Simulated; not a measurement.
# C₂H₆BO₂ radical: one molecule under many settings, part 2 of 2

Gaussian basis; the settings change from run to run. Earlier steps stand in the parts before.

## 9. r2SCANh/STO-3G

Options: a grid of angular degree 11, D4 dispersion, the search for lower states set to off.

File in.yaml:

```yaml
crystal:
  periodic: [false, false, false]
  atoms:
    - {symbol: C, position_ang: [-0.605809, 2.114640, -0.977420]}
    - {symbol: O, position_ang: [-0.716063, 0.712026, -0.850233]}
    - {symbol: B, position_ang: [0.025329, 0.008143, 0.017698]}
    - {symbol: O, position_ang: [-0.104362, -1.322993, 0.116012]}
    - {symbol: C, position_ang: [0.660563, -2.094005, 1.019391]}
    - {symbol: H, position_ang: [-0.341017, 2.355808, -2.008726]}
    - {symbol: H, position_ang: [0.154470, 2.518984, -0.304588]}
    - {symbol: H, position_ang: [-1.571452, 2.568376, -0.745603]}
    - {symbol: H, position_ang: [1.241187, -2.826891, 0.455684]}
    - {symbol: H, position_ang: [1.338741, -1.468383, 1.604964]}
    - {symbol: H, position_ang: [-0.016087, -2.622806, 1.693521]}
basis:
  gaussian: {orbitals: STO-3G, final_grid: {core_spheres: 5, valence_spheres: 4, degree: 11}}
magnetization: {spin_polarized: true, initial_magnetization: 1}
hamiltonian: {xc: {name: r2SCANh}, dispersion: d4}
scf: {lower_state_search: off}
output: {forces: true}
```

The run is started by

```
$ dft run in.yaml --threads 4 --pin off --events-out ev --progress --plain --max-ram 10444MiB
```

Output:

```text
Functional definition: r2SCANh
  name "r2SCANh"
  cite "Bursch, Neugebauer, Ehlert & Grimme, J. Chem. Phys. 156, 134105 (2022) doi:10.1063/5.0086040"
  cite "Furness, Kaplan, Ning, Perdew & Sun, J. Phys. Chem. Lett. 11, 8208 (2020) doi:10.1021/acs.jpclett.0c02405"
  cite "Furness, Kaplan, Ning, Perdew & Sun, J. Phys. Chem. Lett. 11, 9248 (2020) doi:10.1021/acs.jpclett.0c03077"
  parent r2scan
  parameter a = 0.1
  parameter k0 = 0.174
  parameter k1 = 0.065
  parameter a1 = 4.9479
  exchange = (1 - a)*r2scan_x(k0 = k0, k1 = k1, a1 = a1) + a*exact_x
  correlation = r2scan_c
these checks for a lower state are left out or cut short: stability, starts, cluster_reference, orbital_swaps, neighbouring_geometries, increment
442 factors; integrals over basis functions are off by at most 6.6e-5 eV
mean field evaluation 1: about -6847.3723 eV, gradient 9.5e0 eV
mean field evaluation 2: about -6847.5071 eV, gradient 9.3e0 eV
mean field evaluation 4: about -6847.9779 eV, gradient 5.8e-1 eV
mean field evaluation 8: about -6848.0448 eV, gradient 1.3e-2 eV
mean field evaluation 16: about -6848.0448 eV, gradient 1.0e-5 eV
mean field -6848.04480802 eV, -251.6610049232 hartree, gradient 1.4e-6 eV, S^2 0.753184; 0 other end points of the search recorded, 0 dependent functions left out
the calculation of the forces begins
reference -6848.04482085 eV, -251.6610053947 hartree; 20, 19 occupied and 11, 12 virtual orbitals, 442 factors
Total energy: -6848.08784875 eV, -251.6625866408 hartree
Atom 0 at    -0.605809     2.114640    -0.977420 Å, force     0.421771     0.430385     0.367465 eV/Å
Atom 1 at    -0.716063     0.712026    -0.850233 Å, force    -1.322804    -1.958590    -0.996223 eV/Å
Atom 2 at     0.025329     0.008143     0.017698 Å, force     1.660592     1.196122     1.468261 eV/Å
Atom 3 at    -0.104362    -1.322993     0.116012 Å, force    -1.821265    -0.304646    -1.780140 eV/Å
Atom 4 at     0.660563    -2.094005     1.019391 Å, force     0.494249     0.232902     0.449553 eV/Å
Atom 5 at    -0.341017     2.355808    -2.008726 Å, force     0.128686     0.281716    -0.548885 eV/Å
Atom 6 at     0.154470     2.518984    -0.304588 Å, force     0.361011     0.497513     0.262196 eV/Å
Atom 7 at    -1.571452     2.568376    -0.745603 Å, force    -0.491615     0.388066     0.070235 eV/Å
Atom 8 at     1.241187    -2.826891     0.455684 Å, force     0.359798    -0.483003    -0.185888 eV/Å
Atom 9 at     1.338741    -1.468383     1.604964 Å, force     0.471402     0.097212     0.462587 eV/Å
Atom 10 at    -0.016087    -2.622806     1.693521 Å, force    -0.261825    -0.377678     0.430840 eV/Å
Dipole moment:     0.176381     0.127246     0.156356 e Å
Checks for a lower state left out: stability, starts, cluster_reference, orbital_swaps, neighbouring_geometries, increment
```

Wall time 0.5 s (4 threads of Arm Neoverse V2, shared host).

Largest force 2.565 eV/Å, dipole 1.29 D, ⟨S²⟩ 0.753.

## 10. r2SCAN50/def2-mTZVP

Set apart from the defaults: atoms shaken by 0.08 Å, D3(BJ) with three-body dispersion, high accuracy, the search for lower states set to full.

File in.yaml:

```yaml
crystal:
  periodic: [false, false, false]
  atoms:
    - {symbol: C, position_ang: [-0.593207, 2.084510, -0.944825]}
    - {symbol: O, position_ang: [-0.646434, 0.656353, -0.813227]}
    - {symbol: B, position_ang: [-0.020917, 0.085544, 0.023500]}
    - {symbol: O, position_ang: [-0.127682, -1.306349, 0.044151]}
    - {symbol: C, position_ang: [0.654966, -2.047802, 1.085843]}
    - {symbol: H, position_ang: [-0.435307, 2.401225, -2.016483]}
    - {symbol: H, position_ang: [0.060293, 2.453719, -0.349757]}
    - {symbol: H, position_ang: [-1.649602, 2.498610, -0.735295]}
    - {symbol: H, position_ang: [1.172039, -2.659268, 0.484911]}
    - {symbol: H, position_ang: [1.201052, -1.454804, 1.665938]}
    - {symbol: H, position_ang: [0.057078, -2.631147, 1.655454]}
basis:
  gaussian: {orbitals: def2-mTZVP}
magnetization: {spin_polarized: true, initial_magnetization: 1}
hamiltonian: {xc: {name: r2SCAN50}, dispersion: d3bjatm}
accuracy: high
scf: {lower_state_search: full}
```

Same command.

Output:

```text
Functional definition: r2SCAN50
  name "r2SCAN50"
  cite "Bursch, Neugebauer, Ehlert & Grimme, J. Chem. Phys. 156, 134105 (2022) doi:10.1063/5.0086040"
  cite "Furness, Kaplan, Ning, Perdew & Sun, J. Phys. Chem. Lett. 11, 8208 (2020) doi:10.1021/acs.jpclett.0c02405"
  cite "Furness, Kaplan, Ning, Perdew & Sun, J. Phys. Chem. Lett. 11, 9248 (2020) doi:10.1021/acs.jpclett.0c03077"
  parent r2scan
  parameter a = 0.5
  parameter k0 = 0.174
  parameter k1 = 0.065
  parameter a1 = 4.9479
  exchange = (1 - a)*r2scan_x(k0 = k0, k1 = k1, a1 = a1) + a*exact_x
  correlation = r2scan_c
2558 factors; integrals over basis functions are off by at most 1.5e-8 eV
mean field evaluation 1: about -6932.1989 eV, gradient 3.7e1 eV
mean field evaluation 2: about -6932.2535 eV, gradient 3.7e1 eV
mean field evaluation 4: about -6937.2013 eV, gradient 5.6e0 eV
mean field evaluation 8: about -6937.3220 eV, gradient 2.2e-1 eV
mean field evaluation 16: about -6937.3226 eV, gradient 7.7e-4 eV
mean field evaluation 32: about -6865.7623 eV, gradient 1.4e2 eV
mean field evaluation 64: about -6937.3226 eV, gradient 3.5e-8 eV
mean field evaluation 96: about -6937.3226 eV, gradient 4.2e-8 eV
mean field -6937.32255220 eV, -254.9419015071 hartree, gradient 9.7e-8 eV, S^2 0.752672; 2 other end points of the search recorded, 0 dependent functions left out
reference -6937.32255417 eV, -254.9419015797 hartree; 20, 19 occupied and 103, 104 virtual orbitals, 2558 factors
Total energy: -6937.37884964 eV, -254.9439704000 hartree
```

It took 21 s on 4 threads of Arm Neoverse V2, shared host; peak memory 0.81 GiB.

⟨S²⟩ 0.753.

## 11. The runs in one table

| level | charge | multiplicity | geometry | functions | energy (eV) | time |
| --- | --- | --- | --- | --- | --- | --- |
| rPW86-PBE/cc-pVTZ-DK | 0 | 2 | relaxed | 234 | -6958.894 | 21 s |
| B3LYP/def2-mTZVPP | 0 | 4 | shaken | 135 | -6942.213 | 2.9 s |
| PBE/cc-pVTZ-DK | 0 | 2 | relaxed | 234 | -6940.139 | 1.9 s |
| RPBE/def2-mTZVP | 1 | 1 | relaxed | 123 | -6936.758 | 0.8 s |
| B2GP-PLYP/def2-TZVP | 0 | 2 | shaken | 191 | -6937.635 | 2.7 s |
| wB97X-V/def2-SVPD | 0 | 2 | shaken | 154 | -6932.243 | 9 s |
| PBE-QIDH/6-31G* | 1 | 1 | relaxed | 87 | -6923.132 | 1 s |
| r2SCANh/STO-3G | 0 | 2 | relaxed | 31 | -6848.088 | 0.5 s |
| r2SCAN50/def2-mTZVP | 0 | 2 | shaken | 123 | -6937.379 | 21 s |

## 12. Results

What follows sums up all 2 parts.

| quantity | value |
| --- | --- |
| runs | 9 |
| quickest | r2SCANh/STO-3G, 0.5 s |
| slowest | rPW86-PBE/cc-pVTZ-DK, 21 s |
| spread of total energies, same state and geometry | 110.8 eV |
| dipole, same state and geometry | 0.92 to 1.29 D |

What this shows: rPW86-PBE/cc-pVTZ-DK took 42 times as long as r2SCANh/STO-3G. The jobs differ in tasks and options as well as level. Total energies at one charge and spin differ by 111 eV between levels, so only differences within one level mean anything. At the PBE0-D4/def2-TZVP geometry and in the same state, runs without warnings or point charges leave forces up to 2.56 eV/Å (r2SCANh/STO-3G), against 12.8 eV/Å where the atoms were moved.
